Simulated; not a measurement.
**CH4BGaO: single points with varied inputs**

Aim: run CH4BGaO under a spread of inputs, and see what each costs and gives.

Method: the settings change from run to run; program: unnamed code, Gaussian basis.

### 1 The molecule

An earlier PBE0-D4 in a triple-zeta def2 set relaxation fixed the geometry.

SMILES `[GaH2][CH]1BO1`, 8 atoms, charge 0, spin multiplicity 1.

Atoms are counted from 1 here; the program's logs count them from 0.

Bond lengths: Ga1–C2 1.952 Å, Ga1–H5 1.566 Å, Ga1–H6 1.568 Å, C2–B3 1.521 Å, C2–O4 1.536 Å, C2–H7 1.091 Å, B3–O4 1.321 Å, B3–H8 1.184 Å. Angles: C2–Ga1–H5 119.1°, C2–Ga1–H6 118.4°, H5–Ga1–H6 122.4°, Ga1–C2–B3 124.0°, Ga1–C2–O4 117.2°, Ga1–C2–H7 118.8°, B3–C2–O4 51.2°, B3–C2–H7 115.3°, O4–C2–H7 110.3°, C2–B3–O4 65.0°, C2–B3–H8 157.1°, O4–B3–H8 137.9°, C2–O4–B3 63.8°.

### 2 SVWN5/pcseg-2

Options: multiplicity 3, the search for lower states set to full.

Input file in.yaml:

```yaml
crystal:
  periodic: [false, false, false]
  atoms:
    - {symbol: Ga, position_ang: [-0.822735, 1.189067, -0.479800]}
    - {symbol: C, position_ang: [0.503669, 0.048890, 0.386567]}
    - {symbol: B, position_ang: [0.461415, -1.471307, 0.366884]}
    - {symbol: O, position_ang: [1.285884, -0.924521, -0.508635]}
    - {symbol: H, position_ang: [-1.282451, 0.848954, -1.937663]}
    - {symbol: H, position_ang: [-1.433141, 2.379400, 0.338867]}
    - {symbol: H, position_ang: [1.163046, 0.486837, 1.137039]}
    - {symbol: H, position_ang: [0.124303, -2.557330, 0.696741]}
basis:
  gaussian: {orbitals: pcseg-2}
magnetization: {spin_polarized: true, initial_magnetization: 2}
hamiltonian: {xc: {name: SVWN5}}
scf: {lower_state_search: full}
```

Command:

```
$ dft run in.yaml --threads 2 --pin off --events-out ev --progress --plain --max-ram 4352MiB
```

Standard output:

```text
Functional definition: SVWN5
  name "SVWN5"
  cite "Dirac, Proc. Camb. Phil. Soc. 26, 376 (1930) doi:10.1017/S0305004100016108"
  cite "Slater, Phys. Rev. 81, 385 (1951) doi:10.1103/PhysRev.81.385"
  cite "Vosko, Wilk & Nusair, Can. J. Phys. 58, 1200 (1980) doi:10.1139/p80-159"
  exchange = slater_x
  correlation = vwn5_c
1078 factors; their error is unknown
mean field evaluation 1: about -56061.0694 eV, gradient 7.0e1 eV
mean field evaluation 2: about -55593.1245 eV, gradient 2.1e2 eV
mean field evaluation 4: about -56058.0736 eV, gradient 7.4e1 eV
mean field evaluation 8: about -56086.5957 eV, gradient 5.2e0 eV
mean field evaluation 16: about -56086.8195 eV, gradient 3.2e-1 eV
mean field evaluation 32: about -56086.8198 eV, gradient 3.9e-5 eV
mean field evaluation 64: about -56085.2154 eV, gradient 2.2e0 eV
mean field evaluation 96: about -56063.0776 eV, gradient 2.8e1 eV
mean field evaluation 128: about -56086.8647 eV, gradient 7.6e-1 eV
mean field evaluation 160: about -56086.8523 eV, gradient 1.2e0 eV
mean field evaluation 192: about -56086.8444 eV, gradient 1.6e0 eV
mean field evaluation 224: about -56086.2781 eV, gradient 9.1e0 eV
mean field evaluation 256: about -56086.7085 eV, gradient 4.0e0 eV
mean field -56086.81980449 eV, -2061.1526108031 hartree, gradient 2.1e-5 eV, S^2 2.001578; 13 other end points of the search recorded, 0 dependent functions left out
reference -56086.81985645 eV, -2061.1526127126 hartree; 28, 26 occupied and 161, 163 virtual orbitals, 1078 factors
Total energy: -56086.81985645 eV, -2061.1526127126 hartree
```

Wall time 14 s (2 threads of Intel Xeon Platinum 8488C, shared host); peak memory 0.5 GiB.

⟨S²⟩ 2.002.

### 3 B2GP-PLYP/6-31G*

Options: coordinates scaled by 1.05.

Input file in.yaml:

```yaml
crystal:
  periodic: [false, false, false]
  atoms:
    - {symbol: Ga, position_ang: [-0.863871, 1.248521, -0.503790]}
    - {symbol: C, position_ang: [0.528852, 0.051334, 0.405895]}
    - {symbol: B, position_ang: [0.484486, -1.544872, 0.385228]}
    - {symbol: O, position_ang: [1.350178, -0.970747, -0.534066]}
    - {symbol: H, position_ang: [-1.346573, 0.891401, -2.034546]}
    - {symbol: H, position_ang: [-1.504798, 2.498370, 0.355810]}
    - {symbol: H, position_ang: [1.221198, 0.511179, 1.193891]}
    - {symbol: H, position_ang: [0.130518, -2.685196, 0.731578]}
basis:
  gaussian: {orbitals: "6-31G*"}
hamiltonian: {xc: {name: B2GP-PLYP}}
output: {forces: true}
```

The command is unchanged.

Standard output:

```text
Functional definition: B2GP-PLYP
  name "B2GP-PLYP"
  cite "Karton, Tarnopolsky, Lamère, Schatz & Martin, J. Phys. Chem. A 112, 12868 (2008) doi:10.1021/jp801805p"
  cite "Becke, Phys. Rev. A 38, 3098 (1988) doi:10.1103/PhysRevA.38.3098"
  cite "Lee, Yang & Parr, Phys. Rev. B 37, 785 (1988) doi:10.1103/PhysRevB.37.785"
  parameter a = 0.65
  parameter c = 0.36
  exchange = (1 - a)*b88_x + a*exact_x
  correlation = (1 - c)*lyp_c + c*(mp2_os + mp2_ss)
852 factors; integrals over basis functions are off by at most 7.6e-4 eV
mean field evaluation 1: about -56165.5516 eV, gradient 3.6e1 eV
mean field evaluation 2: about -56165.5755 eV, gradient 3.6e1 eV
mean field evaluation 4: about -56168.3224 eV, gradient 4.7e0 eV
mean field evaluation 8: about -56168.3782 eV, gradient 2.9e-1 eV
mean field evaluation 16: about -56168.3785 eV, gradient 2.2e-4 eV
mean field -56168.37847067 eV, -2064.1498365029 hartree, gradient 7.2e-6 eV, S^2 0.000000; 0 other end points of the search recorded, 0 dependent functions left out
12 core orbitals not correlated: weight in the atoms' cores, before any rotation towards them, 1.000 or more for the frozen orbitals, at most 0.000 for the correlated occupied ones
reference -56168.37859366 eV, -2064.1498410227 hartree; 15, 15 occupied and 61, 61 virtual orbitals, 852 factors
second order -20.33991081 eV of doubles, -0.00000000 eV of singles
the calculation of the forces begins
Total energy: -56175.70096156 eV, -2064.4189330795 hartree
Atom 0 at    -0.863871     1.248521    -0.503790 Å, force     0.280543    -0.267455     0.068233 eV/Å
Atom 1 at     0.528852     0.051334     0.405895 Å, force     0.267801    -0.717250     0.425932 eV/Å
Atom 2 at     0.484486    -1.544872     0.385228 Å, force     1.065379     1.340922    -1.172469 eV/Å
Atom 3 at     1.350178    -0.970747    -0.534066 Å, force    -1.761247    -0.498906     1.904378 eV/Å
Atom 4 at    -1.346573     0.891401    -2.034546 Å, force     0.269466     0.195793     0.891714 eV/Å
Atom 5 at    -1.504798     2.498370     0.355810 Å, force     0.377317    -0.718349    -0.471350 eV/Å
Atom 6 at     1.221198     0.511179     1.193891 Å, force    -0.921729    -0.666337    -1.237865 eV/Å
Atom 7 at     0.130518    -2.685196     0.731578 Å, force     0.422470     1.331582    -0.408573 eV/Å
Dipole moment:    -0.159054     0.033439     0.255483 e Å
```

Run time: 3.8 s. Hardware: 2 threads of Intel Xeon Platinum 8488C, shared host.

Largest force 2.642 eV/Å, dipole 1.45 D.

### 4 B2PLYP/pcseg-2

Set apart from the defaults: atoms shaken by 0.03 Å, finite nuclei.

Input file in.yaml:

```yaml
crystal:
  periodic: [false, false, false]
  atoms:
    - {symbol: Ga, position_ang: [-0.842803, 1.162684, -0.495689]}
    - {symbol: C, position_ang: [0.485637, 0.036028, 0.389986]}
    - {symbol: B, position_ang: [0.505096, -1.480666, 0.346378]}
    - {symbol: O, position_ang: [1.275735, -0.916593, -0.546989]}
    - {symbol: H, position_ang: [-1.251390, 0.842597, -1.875191]}
    - {symbol: H, position_ang: [-1.404592, 2.378983, 0.314664]}
    - {symbol: H, position_ang: [1.183029, 0.482565, 1.070596]}
    - {symbol: H, position_ang: [0.102724, -2.523585, 0.676603]}
basis:
  gaussian: {orbitals: pcseg-2, nuclear_model: gaussian}
hamiltonian: {xc: {name: B2PLYP}}
```

The command is unchanged.

Standard output:

```text
Functional definition: B2PLYP
  name "B2PLYP"
  cite "Grimme, J. Chem. Phys. 124, 034108 (2006) doi:10.1063/1.2148954"
  cite "Becke, Phys. Rev. A 38, 3098 (1988) doi:10.1103/PhysRevA.38.3098"
  cite "Lee, Yang & Parr, Phys. Rev. B 37, 785 (1988) doi:10.1103/PhysRevB.37.785"
  parameter a = 0.53
  parameter c = 0.27
  exchange = (1 - a)*b88_x + a*exact_x
  correlation = (1 - c)*lyp_c + c*(mp2_os + mp2_ss)
1150 factors; integrals over basis functions are off by at most 8.8e-4 eV
mean field evaluation 1: about -56180.2397 eV, gradient 4.6e1 eV
mean field evaluation 2: about -56180.3125 eV, gradient 4.6e1 eV
mean field evaluation 4: about -56184.6550 eV, gradient 8.2e0 eV
mean field evaluation 8: about -56184.7873 eV, gradient 4.3e-1 eV
mean field evaluation 16: about -56184.7878 eV, gradient 2.0e-4 eV
mean field -56184.78777078 eV, -2064.7528671592 hartree, gradient 3.2e-6 eV, S^2 0.000000; 0 other end points of the search recorded, 0 dependent functions left out
12 core orbitals not correlated: weight in the atoms' cores, before any rotation towards them, 1.000 or more for the frozen orbitals, at most 0.000 for the correlated occupied ones
reference -56184.78795343 eV, -2064.7528738715 hartree; 15, 15 occupied and 162, 162 virtual orbitals, 1150 factors
second order -21.84086241 eV of doubles, -0.00000000 eV of singles
Total energy: -56190.68498628 eV, -2064.9695858317 hartree
```

It took 4.8 s on 2 threads of Intel Xeon Platinum 8488C, shared host; peak memory 0.42 GiB.

### 5 r2SCAN/def2-mTZVP

This run has multiplicity 3, density fitting with cc-pVTZ-jkfit, D3(BJ) dispersion, relativity set to scalar.

Input file in.yaml:

```yaml
crystal:
  periodic: [false, false, false]
  atoms:
    - {symbol: Ga, position_ang: [-0.822735, 1.189067, -0.479800]}
    - {symbol: C, position_ang: [0.503669, 0.048890, 0.386567]}
    - {symbol: B, position_ang: [0.461415, -1.471307, 0.366884]}
    - {symbol: O, position_ang: [1.285884, -0.924521, -0.508635]}
    - {symbol: H, position_ang: [-1.282451, 0.848954, -1.937663]}
    - {symbol: H, position_ang: [-1.433141, 2.379400, 0.338867]}
    - {symbol: H, position_ang: [1.163046, 0.486837, 1.137039]}
    - {symbol: H, position_ang: [0.124303, -2.557330, 0.696741]}
basis:
  gaussian: {orbitals: def2-mTZVP, fitting: {mean_field: cc-pVTZ-jkfit}}
magnetization: {spin_polarized: true, initial_magnetization: 2}
hamiltonian: {xc: {name: r2SCAN}, dispersion: d3bj, pseudopotentials: {relativity: scalar}}
output: {forces: true}
```

Same command.

Standard output:

```text
Warning: the engine holds no damping parameters fitted to this dispersion correction and functional, so the run takes those fitted to r2scan beside the three-body term, which d3bj leaves out (hamiltonian.dispersion, under Limitations)
Functional definition: r2SCAN
  name "r2SCAN"
  cite "Furness, Kaplan, Ning, Perdew & Sun, J. Phys. Chem. Lett. 11, 8208 (2020) doi:10.1021/acs.jpclett.0c02405"
  cite "Furness, Kaplan, Ning, Perdew & Sun, J. Phys. Chem. Lett. 11, 9248 (2020) doi:10.1021/acs.jpclett.0c03077"
  parent r2scan
  parameter k0 = 0.174
  parameter k1 = 0.065
  parameter a1 = 4.9479
  exchange = r2scan_x(k0 = k0, k1 = k1, a1 = a1)
  correlation = r2scan_c
564 factors; integrals over basis functions are off by at most 2.5e-1 eV
mean field evaluation 1: about -56588.5943 eV, gradient 6.2e1 eV
mean field evaluation 2: about -56277.3156 eV, gradient 2.0e2 eV
mean field evaluation 4: about -56589.8023 eV, gradient 6.3e1 eV
mean field evaluation 8: about -56609.0479 eV, gradient 2.4e0 eV
mean field evaluation 16: about -56609.1125 eV, gradient 1.2e-2 eV
mean field evaluation 32: about -56609.1072 eV, gradient 5.8e-1 eV
mean field -56609.11248639 eV, -2080.3465128404 hartree, gradient 4.4e-5 eV, S^2 2.007688; 6 other end points of the search recorded, 0 dependent functions left out
the calculation of the forces begins
reference -56609.11250476 eV, -2080.3465135155 hartree; 28, 26 occupied and 82, 84 virtual orbitals, 564 factors
Total energy: -56609.14675340 eV, -2080.3477721296 hartree
Relativity: scalar
Atom 0 at    -0.822735     1.189067    -0.479800 Å, force    -1.801275     1.028651    -1.057625 eV/Å
Atom 1 at     0.503669     0.048890     0.386567 Å, force     2.001705    -1.612855     1.055167 eV/Å
Atom 2 at     0.461415    -1.471307     0.366884 Å, force    -2.076831    -1.849900     0.395310 eV/Å
Atom 3 at     1.285884    -0.924521    -0.508635 Å, force     1.171722     1.812715    -0.255596 eV/Å
Atom 4 at    -1.282451     0.848954    -1.937663 Å, force     0.342961    -0.411942     0.233859 eV/Å
Atom 5 at    -1.433141     2.379400     0.338867 Å, force     0.455231    -0.267552     0.326870 eV/Å
Atom 6 at     1.163046     0.486837     1.137039 Å, force     0.165401     1.110225    -0.599486 eV/Å
Atom 7 at     0.124303    -2.557330     0.696741 Å, force    -0.258916     0.190658    -0.098500 eV/Å
Dipole moment:     0.271932    -0.278093     0.390817 e Å
```

Run time: 7.5 s. Hardware: 2 threads of Intel Xeon Platinum 8488C, shared host.

Largest force 2.809 eV/Å, dipole 2.65 D, ⟨S²⟩ 2.008.

### 6 SPW92/aug-pcseg-2

Options: density fitting with def2-universal-jkfit.

Changes to in.yaml since step 5:

```diff
@@ -12,5 +12,4 @@
 basis:
-  gaussian: {orbitals: def2-mTZVP, fitting: {mean_field: cc-pVTZ-jkfit}}
-magnetization: {spin_polarized: true, initial_magnetization: 2}
-hamiltonian: {xc: {name: r2SCAN}, dispersion: d3bj, pseudopotentials: {relativity: scalar}}
+  gaussian: {orbitals: aug-pcseg-2, fitting: {mean_field: def2-universal-jkfit}}
+hamiltonian: {xc: {name: SPW92}}
 output: {forces: true}
```

Launched as before.

Standard output:

```text
Functional definition: SPW92
  name "SPW92"
  cite "Dirac, Proc. Camb. Phil. Soc. 26, 376 (1930) doi:10.1017/S0305004100016108"
  cite "Slater, Phys. Rev. 81, 385 (1951) doi:10.1103/PhysRev.81.385"
  cite "Perdew & Wang, Phys. Rev. B 45, 13244 (1992) doi:10.1103/PhysRevB.45.13244"
  exchange = slater_x
  correlation = pw_c
565 factors; integrals over basis functions are off by at most 1.3e0 eV
mean field evaluation 1: about -56079.4436 eV, gradient 7.3e1 eV
mean field evaluation 2: about -56012.4967 eV, gradient 1.6e2 eV
mean field evaluation 4: about -56088.8914 eV, gradient 2.8e1 eV
mean field evaluation 8: about -56090.3767 eV, gradient 8.9e-2 eV
mean field evaluation 16: about -56090.3749 eV, gradient 2.6e-5 eV
mean field -56090.37485121 eV, -2061.2832563603 hartree, gradient 2.6e-5 eV, S^2 0.000000; 0 other end points of the search recorded, 0 dependent functions left out
the calculation of the forces begins
reference -56090.37491364 eV, -2061.2832586546 hartree; 27, 27 occupied and 262, 262 virtual orbitals, 565 factors
Total energy: -56090.37491364 eV, -2061.2832586546 hartree
Atom 0 at    -0.822735     1.189067    -0.479800 Å, force     0.166552    -0.169116     0.144590 eV/Å
Atom 1 at     0.503669     0.048890     0.386567 Å, force    -0.356568     0.072361    -0.432000 eV/Å
Atom 2 at     0.461415    -1.471307     0.366884 Å, force     0.059148     0.245736    -0.122917 eV/Å
Atom 3 at     1.285884    -0.924521    -0.508635 Å, force    -0.086710    -0.017549     0.088004 eV/Å
Atom 4 at    -1.282451     0.848954    -1.937663 Å, force     0.053378     0.006749     0.095845 eV/Å
Atom 5 at    -1.433141     2.379400     0.338867 Å, force     0.047738    -0.088738    -0.042424 eV/Å
Atom 6 at     1.163046     0.486837     1.137039 Å, force     0.166472     0.156742     0.215680 eV/Å
Atom 7 at     0.124303    -2.557330     0.696741 Å, force    -0.050011    -0.206183     0.053222 eV/Å
Dipole moment:    -0.093550     0.000047     0.218456 e Å
```

Run time: 2.3 s. Hardware: 2 threads of Intel Xeon Platinum 8488C, shared host; peak memory 0.42 GiB.

Largest force 0.565 eV/Å, dipole 1.14 D.

(Part 1 of 2 ends here.)
